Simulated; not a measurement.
# C10H11FHfO: one molecule under many settings, part 2 of 2

Gaussian basis; the settings change from run to run. The steps go on from the part before.

## (9) r2SCAN/def2-SVP

Options: charge -1, multiplicity 2, coordinates scaled by 1.05.

File in.yaml:

```yaml
crystal:
  periodic: [false, false, false]
  atoms:
    - {symbol: O, position_ang: [0.687979, -2.163720, -1.046130]}
    - {symbol: Hf, position_ang: [0.248031, -0.566288, 0.209937]}
    - {symbol: F, position_ang: [0.725511, -1.348395, 2.037445]}
    - {symbol: C, position_ang: [-2.027037, 0.383246, -0.782359]}
    - {symbol: C, position_ang: [-1.929688, 0.904361, 0.609061]}
    - {symbol: C, position_ang: [-2.050074, -0.239885, 1.533058]}
    - {symbol: C, position_ang: [-2.215807, -1.470827, 0.723699]}
    - {symbol: C, position_ang: [-2.220340, -1.079927, -0.703807]}
    - {symbol: C, position_ang: [2.498025, 0.752335, 0.804393]}
    - {symbol: C, position_ang: [2.732585, 0.082441, -0.490575]}
    - {symbol: C, position_ang: [1.840292, 0.706665, -1.499514]}
    - {symbol: C, position_ang: [1.050228, 1.755844, -0.822323]}
    - {symbol: C, position_ang: [1.446817, 1.776410, 0.610472]}
    - {symbol: H, position_ang: [0.102458, -2.966474, -1.188204]}
    - {symbol: H, position_ang: [-1.987385, 0.998982, -1.733368]}
    - {symbol: H, position_ang: [-1.792285, 1.990113, 0.904937]}
    - {symbol: H, position_ang: [-1.969309, -0.197884, 2.662869]}
    - {symbol: H, position_ang: [-2.304496, -2.524942, 1.132380]}
    - {symbol: H, position_ang: [-2.320447, -1.779125, -1.590576]}
    - {symbol: H, position_ang: [2.982540, 0.478561, 1.791609]}
    - {symbol: H, position_ang: [3.432366, -0.789424, -0.676133]}
    - {symbol: H, position_ang: [1.757802, 0.401896, -2.588339]}
    - {symbol: H, position_ang: [0.282253, 2.432414, -1.309455]}
    - {symbol: H, position_ang: [1.029948, 2.463613, 1.410901]}
basis:
  gaussian: {orbitals: def2-SVP}
total_charge: -1
magnetization: {spin_polarized: true, initial_magnetization: 1}
hamiltonian: {xc: {name: r2SCAN}}
```

The run is started by

```
dft run in.yaml --threads 11 --pin off --events-out ev --progress --plain --max-ram 110592MiB --backend cpu
```

What it wrote (excerpt; [...] marks lines left out):

```text
Functional definition: r2SCAN
  name "r2SCAN"
  cite "Furness, Kaplan, Ning, Perdew & Sun, J. Phys. Chem. Lett. 11, 8208 (2020) doi:10.1021/acs.jpclett.0c02405"
  cite "Furness, Kaplan, Ning, Perdew & Sun, J. Phys. Chem. Lett. 11, 9248 (2020) doi:10.1021/acs.jpclett.0c03077"
  parent r2scan
[...]
2823 factors; their error is unknown
[...]
mean field -16604.32674655 eV, -610.1977531190 hartree, gradient 6.8e-6 eV, S^2 0.755535; 6 other end points of the search recorded, 0 dependent functions left out
reference -16604.32678331 eV, -610.1977544698 hartree; 51, 50 occupied and 204, 205 virtual orbitals, 2823 factors
Total energy: -16604.32678331 eV, -610.1977544698 hartree
```

Run time: 17 s. Hardware: 11 threads of AMD EPYC 7R13, shared host; peak memory 0.97 GiB.

⟨S²⟩ 0.756.

## (10) B2GP-PLYP/ANO-RCC-VTZP

This run has relativity set to scalar.

File in.yaml:

```yaml
crystal:
  periodic: [false, false, false]
  atoms:
    - {symbol: O, position_ang: [0.655218, -2.060686, -0.996314]}
    - {symbol: Hf, position_ang: [0.236220, -0.539322, 0.199940]}
    - {symbol: F, position_ang: [0.690963, -1.284186, 1.940423]}
    - {symbol: C, position_ang: [-1.930512, 0.364996, -0.745104]}
    - {symbol: C, position_ang: [-1.837798, 0.861296, 0.580058]}
    - {symbol: C, position_ang: [-1.952451, -0.228462, 1.460055]}
    - {symbol: C, position_ang: [-2.110292, -1.400788, 0.689237]}
    - {symbol: C, position_ang: [-2.114609, -1.028502, -0.670293]}
    - {symbol: C, position_ang: [2.379072, 0.716510, 0.766089]}
    - {symbol: C, position_ang: [2.602462, 0.078515, -0.467214]}
    - {symbol: C, position_ang: [1.752659, 0.673014, -1.428109]}
    - {symbol: C, position_ang: [1.000218, 1.672233, -0.783164]}
    - {symbol: C, position_ang: [1.377921, 1.691819, 0.581401]}
    - {symbol: H, position_ang: [0.097579, -2.825213, -1.131623]}
    - {symbol: H, position_ang: [-1.892748, 0.951411, -1.650827]}
    - {symbol: H, position_ang: [-1.706938, 1.895346, 0.861845]}
    - {symbol: H, position_ang: [-1.875532, -0.188461, 2.536066]}
    - {symbol: H, position_ang: [-2.194758, -2.404707, 1.078458]}
    - {symbol: H, position_ang: [-2.209949, -1.694405, -1.514834]}
    - {symbol: H, position_ang: [2.840514, 0.455772, 1.706295]}
    - {symbol: H, position_ang: [3.268920, -0.751833, -0.643936]}
    - {symbol: H, position_ang: [1.674097, 0.382758, -2.465085]}
    - {symbol: H, position_ang: [0.268813, 2.316585, -1.247100]}
    - {symbol: H, position_ang: [0.980903, 2.346298, 1.343715]}
basis:
  gaussian: {orbitals: ANO-RCC-VTZP}
hamiltonian: {xc: {name: B2GP-PLYP}, pseudopotentials: {relativity: scalar}}
output: {forces: true}
```

The run is started by

```
dft run in.yaml --threads 11 --pin off --events-out ev --progress --plain --max-ram 110592MiB --backend cuda --devices 0, --max-vram 75GiB
```

What it wrote (excerpt; [...] marks lines left out):

```text
Functional definition: B2GP-PLYP
  name "B2GP-PLYP"
  cite "Karton, Tarnopolsky, Lamère, Schatz & Martin, J. Phys. Chem. A 112, 12868 (2008) doi:10.1021/jp801805p"
  cite "Becke, Phys. Rev. A 38, 3098 (1988) doi:10.1103/PhysRevA.38.3098"
  cite "Lee, Yang & Parr, Phys. Rev. B 37, 785 (1988) doi:10.1103/PhysRevB.37.785"
[...]
3965 factors; integrals over basis functions are off by at most 1.2e-3 eV
[...]
mean field -425592.38452356 eV, -15640.2316543615 hartree, gradient 6.6e-6 eV, S^2 0.000000; 0 other end points of the search recorded, 0 dependent functions left out
35 core orbitals not correlated: weight in the atoms' cores, before any rotation towards them, 1.000 or more for the frozen orbitals, at most 0.000 for the correlated occupied ones
reference -425592.38472789 eV, -15640.2316618707 hartree; 45, 45 occupied and 538, 538 virtual orbitals, 3965 factors
[...]
Atom 14 at    -1.892748     0.951411    -1.650827 Å, force    -0.007329    -0.100667     0.148717 eV/Å
Atom 15 at    -1.706938     1.895346     0.861845 Å, force    -0.024100    -0.171485    -0.044523 eV/Å
Atom 16 at    -1.875532    -0.188461     2.536066 Å, force    -0.005557    -0.006306    -0.178932 eV/Å
Atom 17 at    -2.194758    -2.404707     1.078458 Å, force     0.024927     0.167923    -0.065346 eV/Å
Atom 18 at    -2.209949    -1.694405    -1.514834 Å, force     0.022228     0.110142     0.140251 eV/Å
Atom 19 at     2.840514     0.455772     1.706295 Å, force    -0.083997     0.037567    -0.157121 eV/Å
Atom 20 at     3.268920    -0.751833    -0.643936 Å, force    -0.115739     0.136523     0.035438 eV/Å
Atom 21 at     1.674097     0.382758    -2.465085 Å, force     0.010700     0.048790     0.170422 eV/Å
Atom 22 at     0.268813     2.316585    -1.247100 Å, force     0.122488    -0.106836     0.076428 eV/Å
Atom 23 at     0.980903     2.346298     1.343715 Å, force     0.067436    -0.112724    -0.124778 eV/Å
Dipole moment:    -0.382933     0.316906    -0.274915 e Å
```

It took 34 s on 1 × H100 with 11 threads of AMD EPYC 7R13, shared host; peak host memory 11 GiB.

Largest force 0.289 eV/Å, dipole 2.73 D.

## (11) The runs in one table

```
                 level  charge  multiplicity               geometry  functions  energy (eV)   time
     wB97M-V/def2-TZVP       0             1  relaxed, point charge        478   -16624.166   12 s
      BCCD(T)/def2-SVP       0             1                relaxed        255   -16563.742   23 s
     r2SCAN0/def2-SVPD       0             1   shaken, point charge        369   -16610.341  2.1 s
       wPBEh/def2-SVPD       0             1                 shaken        369   -16597.440  2.4 s
      B3LYP5/def2-TZVP       0             1                 shaken        478   -16616.858  2.5 s
   r2SCAN50/def2-TZVPD       0             1                relaxed        592   -16618.679  2.6 s
    B3LYP5/def2-mTZVPP       0             3                relaxed        329   -16615.600    9 s
       r2SCAN/def2-SVP      -1             2                 scaled        255   -16604.327   17 s
B2GP-PLYP/ANO-RCC-VTZP       0             1                relaxed        618  -425631.324   34 s
```

## (12) Results

The summary covers parts 1 to 2.

| quantity | value |
| --- | --- |
| runs | 9 |
| quickest | r2SCAN0/def2-SVPD, 2.1 s |
| slowest | B2GP-PLYP/ANO-RCC-VTZP, 34 s |
| spread of total energies, same state and geometry | 409067.6 eV |

Run time spans a factor of 16, from r2SCAN0/def2-SVPD to B2GP-PLYP/ANO-RCC-VTZP. The jobs differ in tasks and options as well as level. The totals spread over 409068 eV; they can't be compared across methods or bases. Some of these runs are scalar-relativistic and others not, which shifts the totals of all-electron atoms past neon by eV; core potentials, where a basis has them, take the core out of the total altogether. At the PBE0-D4/def2-TZVP geometry and in the same state, runs without warnings or point charges leave forces up to 0.29 eV/Å (B2GP-PLYP/ANO-RCC-VTZP), against 4.8 eV/Å where the atoms were moved.
